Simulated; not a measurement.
# GdRh: how the settings move a single-point run

How sensitive is a single-point run of GdRh to its settings? A reference run comes first, then one run with altered input.

Program: an electronic-structure code. Level of theory: reference: DFT, LDA, PAW with the program's default frozen-core files, scalar-relativistic. These are calculated values, not measurements.

## 1. The system as given

Symmetry: Pm-3m, No. 221, cubic system. Conventional cell: a = 3.435 Å, b = 3.435 Å, c = 3.435 Å, α = 90.00°, β = 90.00°, γ = 90.00°. Gd (site symmetry m-3m) has 8 Rh at 2.97 Å in its first shell of neighbours. Around Rh (site symmetry m-3m) lie 8 Gd at 2.97 Å.

Coordinates:

```
Gd Rh
1.0
     3.43500    0.00000    0.00000
     0.00000    3.43500    0.00000
     0.00000    0.00000    3.43500
Gd Rh
1 1
Direct
  0.00000 0.00000 0.00000
  0.50000 0.50000 0.50000
```

## 2. Reference

Input file input.yaml:

```yaml
crystal:
  lattice:
    - [3.435, 0.0, 0.0]
    - [0.0, 3.435, 0.0]
    - [0.0, 0.0, 3.435]
  atoms:
    - { symbol: Gd, position: [0.0, 0.0, 0.0], spin: 6.9, spin_axis: [1.0, 0.0, 0.0] }
    - { symbol: Rh, position: [0.5, 0.5, 0.5] }
magnetization:
  noncollinear: true
  spin_spiral: { q: [0.0, 0.0, 0.0] }
kpoints:
  mp_grid: { grid: [8, 8, 8] }
scf:
  occupations: { method: fermi_dirac, width: 0.03 }
hamiltonian:
  xc: lda
  pseudopotentials: { kind: paw }
output:
  eigenvalues: false
```

Run with:

```
dft run input.yaml --threads 2 --pin off --max-ram 5120MiB --backend cpu --events-out ev --progress --plain --runs-dir out
```

The main lines of its log:

```text
[...]
Basis set: ecut = 420 eV, 751 PW (Γ)
[...]
k-points: 35 of 512
[...]
SCF iter   1: F=—  HF=-15422.904529 eV  |F-HF|=—  |Δ(HF+E_count)|=         —  Δρ=1.03e0  dr2=5.92e2  dr2_m=2.21e1  ethr=3.10e-3  |M|=1.36e0 ∫|m|=1.36e0 μB  |m|>n=0.0e0 m-floor=0.0e0 τ_xc=8.2e-32  β_m=0.30  ⟨swp⟩=5.0  Hψ=5062  notcnv=0
preconditioner: auto → Kerker (q_TF=auto, 2.662 Å⁻¹)  [metal: Δε(μ)=0.038 eV  Ē_g=8.190 eV  σ=0.030 eV  W_gap=0.29  n_scr=18 (ndim 8)  ℏωp=29.2 eV  f_vac=0.000  D(μ)=2.33/eV (n_scr^D=26)]
[...]
SCF iter   2: F=—  HF=-15519.230375 eV  |F-HF|=—  |Δ(HF+E_count)|=    9.63e1  Δρ=1.24e0  dr2=5.96e2  dr2_m=1.19e1  ethr=3.10e-3  |M|=4.45e-1 ∫|m|=4.87e-1 μB  |m|>n=0.0e0 m-floor=0.0e0 τ_xc=4.0e-26  β_m=0.30  ⟨swp⟩=12.5  Hψ=10586  notcnv=0  defer=51
[...]
SCF converged after 21 iterations
Magnetization: |M| = 6.9636 μB,  M = (+6.9636, -0.0004, +0.0000) μB
[...]
Free energy (F): -15406.937174 eV
[...]
E sigma→0 (E₀):  -15406.932870 eV
[...]
Fermi energy:    17.202366 eV
[...]
SCF iter   1: F=—  HF=-15406.937175 eV  |F-HF|=—  |Δ(HF+E_count)|=         —  Δρ=4.62e-6  dr2=1.31e-8  dr2_m=6.72e-10  ethr=1.37e-8  |M|=6.96e0 ∫|m|=7.17e0 μB  |m|>n=0.0e0 m-floor=0.0e0 τ_xc=8.5e-22  β_m=0.30  ⟨swp⟩=4.1  Hψ=11863  notcnv=0
[...]
SCF iter   2: F=-15406.937174 eV  HF=-15406.937174 eV  |F-HF|=2.27e-10  |Δ(HF+E_count)|=   1.10e-7  Δρ=2.38e-6  dr2=1.78e-9  dr2_m=5.26e-10  ethr=3.73e-11  |M|=6.96e0 ∫|m|=7.17e0 μB  |m|>n=0.0e0 m-floor=0.0e0 τ_xc=8.3e-22  ⟨swp⟩=3.8  Hψ=4324  notcnv=0
[...]
SCF converged after 23 iterations (21 of them on 44 bands)
Magnetization: |M| = 6.9636 μB,  M = (+6.9636, -0.0004, +0.0000) μB
[...]
Free energy (F): -15406.937174 eV
[...]
E sigma→0 (E₀):  -15406.932870 eV
[...]
Fermi energy:    17.202354 eV
[...]
```

Run time: 15 s. Hardware: 2 threads of Intel Xeon 6975P-C (Granite Rapids), shared host; peak memory 0.47 GiB.

## 3. Changed: mp_grid.grid [4, 4, 4]

input.yaml, as its differences from that of step 2:

```diff
@@ -12,3 +12,3 @@
 kpoints:
-  mp_grid: { grid: [8, 8, 8] }
+  mp_grid: { grid: [4, 4, 4] }
 scf:
```

Run with:

```
dft run input.yaml --threads 2 --pin off --max-ram 5120MiB --backend cpu --events-out ev --progress --plain --runs-dir out
```

What it wrote:

```text
settings of this run that can trade accuracy for cost: output.eigenvalues: false. Do not mix this run's numbers with those of runs without the same settings; the input reference describes each key
band count auto-derived: 48, from the close of a first SCF at 44 (N_el = 35.0; filled up to band 35; 44 by the electrons, moments and atoms)
Engine: dft
Pseudopotentials: kind: paw
Pseudopotential: Gd, paw, valence charge 18, recommended cutoff 420 eV (normal)
Pseudopotential: Rh, paw, valence charge 17, recommended cutoff 420 eV (normal)
Functional definition: SPW92
  exchange = slater_x
  correlation = pw_c
Crystal: 2 atoms, lattice volume = 40.530 Å³
Basis set: ecut = 420 eV, 751 PW (Γ)
Bands: 44, of which v1, the nominal top of the filled ones, is band 35 counted from 1 (34 counted from 0)
Symmetry: 48 space group operations
k-points: 10 of 64
Spin spiral: q = (0, 0, 0) of the reciprocal vectors; moments are told in the frame that turns with it, a site's in that at the site
Non-local potential: Gd, projectors of the file, l = 0: 3, l = 1: 2, l = 2: 2, l = 3: 3
Non-local potential: Rh, projectors of the file, l = 0: 3, l = 1: 2, l = 2: 2, l = 3: 1
PAW form: soft (Blöchl's): semilocal exchange-correlation on the pseudo side does not see the compensation charge
PAW frozen core: Gd, regenerated for the run's functional, and the local potential with it (the file was generated under x = pbe(κ = 0.804, μ = 0.2195149727645171), c = pbe(β = 0.06672455060314922))
PAW frozen core: Rh, regenerated for the run's functional, and the local potential with it (the file was generated under x = pbe(κ = 0.804, μ = 0.2195149727645171), c = pbe(β = 0.06672455060314922))
PAW one-centre angular grid: Gd, 590 points (default); XC on 64 Gauss nodes
PAW one-centre angular grid: Rh, 590 points (default); XC on 64 Gauss nodes
Initial density: superposition of atomic densities (chi_scale 0.1, normalization cell, long waves kept (reshape's long-wave potential 0.00 eV rms))
Starting moments: Σ|m| = 6.9 μB on 1 of 2 sites
Initial wavefunctions: pseudopotential atomic-orbital guess
Functional: x = slater, c = lda
SCF iter   1: F=—  HF=-15422.851915 eV  |F-HF|=—  |Δ(HF+E_count)|=         —  Δρ=1.03e0  dr2=5.91e2  dr2_m=2.24e1  ethr=3.10e-3  |M|=1.26e0 ∫|m|=1.26e0 μB  |m|>n=0.0e0 m-floor=0.0e0 τ_xc=8.2e-32  β_m=0.30  ⟨swp⟩=4.8  Hψ=1441  notcnv=0
preconditioner: auto → Resta (q_TF=auto, 2.662 Å⁻¹)  ε∞=13.7  [insulator: Δε(μ)=0.081 eV  Ē_g=8.186 eV  σ=0.030 eV  W_gap=0.55  n_scr=18 (ndim 8)  ℏωp=29.2 eV  f_vac=0.000  D(μ)=3.52/eV (n_scr^D=32)  ε∞_Penn≈13.7]
spin=Noncollinear: Resta preconditioning applied to the charge; magnetization (m_x, m_y, m_z) channels mix plain (no charge-response kernel on spin).
SCF iter   2: F=—  HF=-15533.106186 eV  |F-HF|=—  |Δ(HF+E_count)|=    1.10e2  Δρ=1.25e0  dr2=6.30e2  dr2_m=1.19e1  ethr=3.10e-3  |M|=6.87e-1 ∫|m|=7.04e-1 μB  |m|>n=0.0e0 m-floor=0.0e0 τ_xc=1.7e-25  β_m=0.30  ⟨swp⟩=12.4  Hψ=3168  notcnv=0  defer=12
SCF iter   3: F=—  HF=-15419.567260 eV  |F-HF|=—  |Δ(HF+E_count)|=    1.14e2  Δρ=8.81e-1  dr2=3.06e2  dr2_m=8.24e-1  ethr=3.10e-3  |M|=2.06e0 ∫|m|=2.07e0 μB  |m|>n=0.0e0 m-floor=0.0e0 τ_xc=5.2e-24  β_m=0.30  ⟨swp⟩=17.8  Hψ=3517  notcnv=1  defer=32
SCF iter   4: F=—  HF=-15673.736663 eV  |F-HF|=—  |Δ(HF+E_count)|=    2.54e2  Δρ=1.52e0  dr2=1.09e3  dr2_m=4.11e0  ethr=3.10e-3  |M|=1.27e0 ∫|m|=1.28e0 μB  |m|>n=0.0e0 m-floor=0.0e0 τ_xc=3.2e-21  β_m=0.30  ⟨swp⟩=14.1  Hψ=4155  notcnv=0  defer=8
SCF iter   5: F=—  HF=-15452.039867 eV  |F-HF|=—  |Δ(HF+E_count)|=    2.22e2  Δρ=1.22e0  dr2=6.16e2  dr2_m=1.75e0  ethr=3.10e-3  |M|=5.97e-1 ∫|m|=5.99e-1 μB  |m|>n=0.0e0 m-floor=0.0e0 τ_xc=2.0e-21  β_m=0.30  ⟨swp⟩=7.8  Hψ=1995  notcnv=1  defer=20
SCF iter   6: F=—  HF=-15403.415949 eV  |F-HF|=—  |Δ(HF+E_count)|=    4.86e1  Δρ=7.96e-1  dr2=1.96e1  dr2_m=5.88e1  ethr=3.10e-3  |M|=6.53e0 ∫|m|=6.53e0 μB  |m|>n=0.0e0 m-floor=0.0e0 τ_xc=1.3e-21  β_m=1.00  ⟨swp⟩=8.9  Hψ=1850  notcnv=0  defer=7
SCF iter   7: F=—  HF=-15399.471030 eV  |F-HF|=—  |Δ(HF+E_count)|=    3.94e0  Δρ=7.05e-1  dr2=2.28e2  dr2_m=2.55e1  ethr=3.10e-3  |M|=3.02e0 ∫|m|=3.03e0 μB  |m|>n=4.5e-4 m-floor=0.0e0 τ_xc=7.9e-20  β_m=0.30  ⟨swp⟩=6.3  Hψ=1613  notcnv=0
SCF iter   8: F=—  HF=-15402.333524 eV  |F-HF|=—  |Δ(HF+E_count)|=    2.86e0  Δρ=2.35e-1  dr2=6.03e0  dr2_m=5.12e0  ethr=3.10e-3  |M|=6.03e0 ∫|m|=6.08e0 μB  |m|>n=0.0e0 m-floor=0.0e0 τ_xc=2.4e-20  β_m=1.00  ⟨swp⟩=3.5  Hψ=975  notcnv=0  defer=9
SCF iter   9: F=—  HF=-15402.502962 eV  |F-HF|=—  |Δ(HF+E_count)|=   1.69e-1  Δρ=1.73e-1  dr2=2.51e0  dr2_m=2.77e0  ethr=3.10e-3  |M|=7.22e0 ∫|m|=7.22e0 μB  |m|>n=0.0e0 m-floor=0.0e0 τ_xc=2.7e-20  β_m=1.00  ⟨swp⟩=3.9  Hψ=1110  notcnv=1  defer=2
SCF iter  10: F=—  HF=-15403.208602 eV  |F-HF|=—  |Δ(HF+E_count)|=   7.06e-1  Δρ=7.08e-2  dr2=3.11e0  dr2_m=1.81e-2  ethr=3.10e-3  |M|=7.51e0 ∫|m|=7.51e0 μB  |m|>n=0.0e0 m-floor=0.0e0 τ_xc=3.9e-20  β_m=1.00  ⟨swp⟩=4.1  Hψ=908  notcnv=0  defer=4
SCF iter  11: F=—  HF=-15405.127930 eV  |F-HF|=—  |Δ(HF+E_count)|=    1.92e0  Δρ=6.22e-2  dr2=1.76e0  dr2_m=9.66e-3  ethr=3.10e-3  |M|=7.72e0 ∫|m|=7.72e0 μB  |m|>n=0.0e0 m-floor=0.0e0 τ_xc=2.1e-20  β_m=0.30  ⟨swp⟩=5.2  Hψ=1038  notcnv=0  defer=11
Mixer restart at iter 11: flushing history
spin-set hold released at iteration 11 (site moments contracting): the magnetisation degrees of freedom join the quasi-Newton model from the next iteration; the mixer history was flushed
SCF iter  12: F=—  HF=-15405.661402 eV  |F-HF|=—  |Δ(HF+E_count)|=   5.33e-1  Δρ=2.05e-2  dr2=1.30e-1  dr2_m=1.40e-3  ethr=3.10e-3  |M|=7.51e0 ∫|m|=7.51e0 μB  |m|>n=0.0e0 m-floor=0.0e0 τ_xc=1.3e-20  β_m=0.57  ⟨swp⟩=5.4  Hψ=1227  notcnv=0  defer=12
SCF iter  13: F=—  HF=-15406.805858 eV  |F-HF|=—  |Δ(HF+E_count)|=    1.14e0  Δρ=4.87e-2  dr2=1.45e0  dr2_m=1.01e-2  ethr=3.72e-4  |M|=7.71e0 ∫|m|=7.71e0 μB  |m|>n=0.0e0 m-floor=0.0e0 τ_xc=6.9e-21  β_m=0.57  ⟨swp⟩=8.0  Hψ=1409  notcnv=0  defer=6
SCF iter  14: F=—  HF=-15406.653085 eV  |F-HF|=—  |Δ(HF+E_count)|=   1.53e-1  Δρ=9.56e-3  dr2=3.42e-2  dr2_m=2.54e-3  ethr=3.72e-4  |M|=7.63e0 ∫|m|=7.63e0 μB  |m|>n=0.0e0 m-floor=0.0e0 τ_xc=3.4e-21  β_m=0.49  ⟨swp⟩=7.2  Hψ=1369  notcnv=0  defer=14
SCF iter  15: F=—  HF=-15406.640205 eV  |F-HF|=—  |Δ(HF+E_count)|=   1.29e-2  Δρ=3.07e-3  dr2=6.43e-3  dr2_m=6.90e-4  ethr=9.78e-5  |M|=7.61e0 ∫|m|=7.61e0 μB  |m|>n=0.0e0 m-floor=0.0e0 τ_xc=3.2e-21  β_m=0.74  ⟨swp⟩=5.2  Hψ=999  notcnv=0  defer=12
SCF iter  16: F=—  HF=-15406.639949 eV  |F-HF|=—  |Δ(HF+E_count)|=   2.56e-4  Δρ=3.40e-3  dr2=6.78e-3  dr2_m=1.32e-4  ethr=1.84e-5  |M|=7.60e0 ∫|m|=7.60e0 μB  |m|>n=0.0e0 m-floor=0.0e0 τ_xc=1.5e-21  β_m=0.85  ⟨swp⟩=4.9  Hψ=934  notcnv=0  defer=12
SCF iter  17: F=—  HF=-15406.639538 eV  |F-HF|=—  |Δ(HF+E_count)|=   4.11e-4  Δρ=1.05e-3  dr2=6.65e-4  dr2_m=6.61e-5  ethr=1.84e-5  |M|=7.62e0 ∫|m|=7.62e0 μB  |m|>n=0.0e0 m-floor=0.0e0 τ_xc=1.4e-21  β_m=0.92  ⟨swp⟩=2.6  Hψ=583  notcnv=0  defer=11
SCF iter  18: F=—  HF=-15406.639588 eV  |F-HF|=—  |Δ(HF+E_count)|=   5.02e-5  Δρ=1.25e-3  dr2=2.30e-5  dr2_m=1.46e-4  ethr=1.90e-6  |M|=7.65e0 ∫|m|=7.65e0 μB  |m|>n=0.0e0 m-floor=0.0e0 τ_xc=1.1e-21  β_m=0.96  ⟨swp⟩=2.5  Hψ=537  notcnv=0  defer=11
SCF iter  19: F=—  HF=-15406.639728 eV  |F-HF|=—  |Δ(HF+E_count)|=   1.40e-4  Δρ=1.28e-3  dr2=5.87e-5  dr2_m=1.52e-4  ethr=6.57e-8  |M|=7.68e0 ∫|m|=7.68e0 μB  |m|>n=0.0e0 m-floor=0.0e0 τ_xc=2.3e-21  β_m=0.45  ⟨swp⟩=3.2  Hψ=875  notcnv=0  defer=11
SCF iter  20: F=—  HF=-15406.640003 eV  |F-HF|=—  |Δ(HF+E_count)|=   2.75e-4  Δρ=1.80e-4  dr2=5.63e-6  dr2_m=3.00e-6  ethr=6.57e-8  |M|=7.77e0 ∫|m|=7.77e0 μB  |m|>n=0.0e0 m-floor=0.0e0 τ_xc=4.6e-21  β_m=0.68  ⟨swp⟩=4.5  Hψ=1212  notcnv=0  defer=11
SCF iter  21: F=—  HF=-15406.639997 eV  |F-HF|=—  |Δ(HF+E_count)|=   5.86e-6  Δρ=3.00e-4  dr2=1.38e-5  dr2_m=8.36e-6  ethr=1.61e-8  |M|=7.78e0 ∫|m|=7.78e0 μB  |m|>n=0.0e0 m-floor=0.0e0 τ_xc=4.8e-21  β_m=0.82  ⟨swp⟩=2.6  Hψ=729  notcnv=0  defer=11
SCF iter  22: F=—  HF=-15406.640001 eV  |F-HF|=—  |Δ(HF+E_count)|=   4.44e-6  Δρ=9.83e-5  dr2=1.63e-8  dr2_m=8.97e-7  ethr=2.86e-10  |M|=7.76e0 ∫|m|=7.76e0 μB  |m|>n=0.0e0 m-floor=0.0e0 τ_xc=4.1e-21  β_m=0.73  ⟨swp⟩=3.8  Hψ=2061  notcnv=0
SCF iter  23: F=—  HF=-15406.640003 eV  |F-HF|=—  |Δ(HF+E_count)|=   1.19e-6  Δρ=1.34e-5  dr2=1.12e-7  dr2_m=7.00e-9  ethr=4.66e-11  |M|=7.77e0 ∫|m|=7.77e0 μB  |m|>n=0.0e0 m-floor=0.0e0 τ_xc=4.3e-21  β_m=0.67  ⟨swp⟩=5.7  Hψ=1695  notcnv=0
SCF iter  24: F=-15406.640002 eV  HF=-15406.640002 eV  |F-HF|=2.47e-8  |Δ(HF+E_count)|=   6.27e-8  Δρ=2.44e-5  dr2=4.52e-8  dr2_m=5.58e-8  ethr=4.66e-11  |M|=7.77e0 ∫|m|=7.77e0 μB  |m|>n=0.0e0 m-floor=0.0e0 τ_xc=4.6e-21  ⟨swp⟩=1.8  Hψ=1423  notcnv=0
SCF 1, on 44 bands, converged in 24 iterations: F = -15406.640002 eV; the run's SCF on all bands comes behind
The result of the SCF on 44 bands, without forces or a stress, told ahead of the SCF on all bands, whose result is the run's:
SCF converged after 24 iterations
Magnetization: |M| = 7.7684 μB,  M = (+7.7684, -0.0008, +0.0000) μB
Absolute magnetization: 7.7684 μB (∫|m|, with the PAW one-centre terms)
  site 0: m = (+7.0650, -0.0003, +0.0000) μB, |m| = 7.0650 μB  (R = 1.23 Å)
  site 1: m = (+0.3575, -0.0004, +0.0000) μB, |m| = 0.3575 μB  (R = 1.23 Å)
Free energy (F): -15406.640002 eV
Harris-Foulkes:  -15406.640002 eV  (|F-HF|=2.47e-8)
Internal energy: -15406.626482 eV  (E = F + TS)
E sigma→0 (E₀):  -15406.633242 eV
Entropy (-TS):   -0.013520 eV (-6.760 meV/atom)
Fermi energy:    17.242427 eV
--- Per-component energies (eV) ---
  E_band       = -93.496999
  E_kinetic    = 981.270447
  E_local      = -3605.979531  (includes V_loc(G=0)·N_el)
  E_nonlocal   = 660.592939
  E_hartree    = 1394.695587
  E_xc         = -452.700269
  E_vxc        = -531.640485  (∫ρ·V_xc dr)
  E_paw        = -9712.186257  (= ΣΔE_a)
  E_vpaw       = -387.133460  (= ΣTr[D̂ρ^β])
  E_aug_tail   = 0.000780  (compensation charges beyond the density's cutoff)
  E_ewald      = -4674.221692
  E_core_change = 1.901515  (= ΣΔE_core)
  E_smearing   = -0.013520  (= −TS)
  E_closure    = 0.000000  (closes the sum)
  Σ components = -15406.640002   (vs F -15406.640002, Δ=0.00e0)
Bands: 48, of which v1, the nominal top of the filled ones, is band 35 counted from 1 (34 counted from 0)
Spin spiral: q = (0, 0, 0) of the reciprocal vectors; moments are told in the frame that turns with it, a site's in that at the site
Initial density: handed on by an earlier stage of this run
Starting moments: Σ|m| = 6.9 μB on 1 of 2 sites; this step starts from the density that it was given
iter 1 solved again at ethr=1.52e-8 eV; its pass at ethr=3.10e-3 eV (dr2=5.32e-6 eV) is discarded
SCF iter   1: F=—  HF=-15406.640002 eV  |F-HF|=—  |Δ(HF+E_count)|=         —  Δρ=2.45e-5  dr2=4.63e-8  dr2_m=5.60e-8  ethr=1.52e-8  |M|=7.77e0 ∫|m|=7.77e0 μB  |m|>n=0.0e0 m-floor=0.0e0 τ_xc=4.5e-21  β_m=0.30  ⟨swp⟩=4.3  Hψ=3317  notcnv=0
preconditioner: auto → Kerker (q_TF=auto, 2.662 Å⁻¹)  [metal: Δε(μ)=0.044 eV  Ē_g=8.734 eV  σ=0.030 eV  W_gap=0.34  n_scr=18 (ndim 8)  ℏωp=29.2 eV  f_vac=0.000  D(μ)=4.47/eV (n_scr^D=56)]
spin=Noncollinear: Kerker preconditioning applied to the charge; magnetization (m_x, m_y, m_z) channels mix plain (no charge-response kernel on spin).
SCF iter   2: F=-15406.640002 eV  HF=-15406.640002 eV  |F-HF|=1.15e-8  |Δ(HF+E_count)|=   2.72e-9  Δρ=2.03e-5  dr2=1.85e-9  dr2_m=3.86e-8  ethr=1.32e-10  |M|=7.77e0 ∫|m|=7.77e0 μB  |m|>n=0.0e0 m-floor=0.0e0 τ_xc=4.6e-21  ⟨swp⟩=3.5  Hψ=1181  notcnv=0
SCF 2 converged in 2 iterations: F = -15406.640002 eV  dr2 = 1.85e-9
SCF converged after 26 iterations (24 of them on 44 bands)
Magnetization: |M| = 7.7684 μB,  M = (+7.7684, -0.0008, +0.0000) μB
Absolute magnetization: 7.7684 μB (∫|m|, with the PAW one-centre terms)
  site 0: m = (+7.0651, -0.0003, +0.0000) μB, |m| = 7.0651 μB  (R = 1.23 Å)
  site 1: m = (+0.3574, -0.0004, +0.0000) μB, |m| = 0.3574 μB  (R = 1.23 Å)
Free energy (F): -15406.640002 eV
Harris-Foulkes:  -15406.640002 eV  (|F-HF|=1.15e-8)
Internal energy: -15406.626482 eV  (E = F + TS)
E sigma→0 (E₀):  -15406.633242 eV
Entropy (-TS):   -0.013520 eV (-6.760 meV/atom)
Fermi energy:    17.242411 eV
--- Per-component energies (eV) ---
  E_band       = -93.496754
  E_kinetic    = 981.271587
  E_local      = -3605.985787  (includes V_loc(G=0)·N_el)
  E_nonlocal   = 660.595759
  E_hartree    = 1394.699563
  E_xc         = -452.700245
  E_vxc        = -531.640472  (∫ρ·V_xc dr)
  E_paw        = -9712.187961  (= ΣΔE_a)
  E_vpaw       = -387.134712  (= ΣTr[D̂ρ^β])
  E_aug_tail   = 0.000780  (compensation charges beyond the density's cutoff)
  E_ewald      = -4674.221692
  E_core_change = 1.901515  (= ΣΔE_core)
  E_smearing   = -0.013520  (= −TS)
  E_closure    = 0.000000  (closes the sum)
  Σ components = -15406.640002   (vs F -15406.640002, Δ=0.00e0)
settings of this run that can trade accuracy for cost: output.eigenvalues: false. Do not mix this run's numbers with those of runs without the same settings; the input reference describes each key
```

It took 6.3 s on 2 threads of Intel Xeon 6975P-C (Granite Rapids), shared host; peak memory 0.4 GiB.

Changing the k-point mesh moves the energy by +148.6 meV/atom, and the absolute moment goes from 7.17 to 7.77 μB. The energy is not variational in the mesh, so the sign tells nothing. The moments differ too, so a change of magnetic state is mixed in. Cost: 26 SCF cycles against 23, 6.3 s against 15 s. The variant is not converged in its settings.

## 4. All runs together

| run | ending | energy change | abs. moment (μB) | cycles | time |
| --- | --- | --- | --- | --- | --- |
| reference | converged | 0 | 7.17 | 23 | 15 s |
| 1: mp_grid.grid [4, 4, 4] | converged | +148.6 meV/atom | 7.77 | 26 | 6.3 s |

Residual by cycle in the longest SCF loop of each run; runs are numbered as in the table. The quantity is the density residual dr2, in eV.

| cycle | reference | run 1 |
| --- | --- | --- |
| 1 | 592 | 591 |
| 3 | 238 | 306 |
| 5 | 9.97 | 616 |
| 7 | 0.591 | 228 |
| 9 | 0.308 | 2.51 |
| 11 | 10.6 | 1.76 |
| 14 | 0.0288 | 0.0342 |
| 16 | 8.2e-4 | 0.00678 |
| 18 | 4.0e-5 | 2.3e-5 |
| 20 | 1.8e-7 | 5.6e-6 |
| 22 | - | 1.6e-8 |
| 24 | - | 4.5e-8 |

**Reading.** Changing the k-point mesh moves the energy by +148.6 meV/atom, and the absolute moment goes from 7.17 to 7.77 μB. Sampling errors of the energy have no fixed sign. The moments differ too, so a change of magnetic state is mixed in. Cost: 26 SCF cycles against 23, 6.3 s against 15 s.
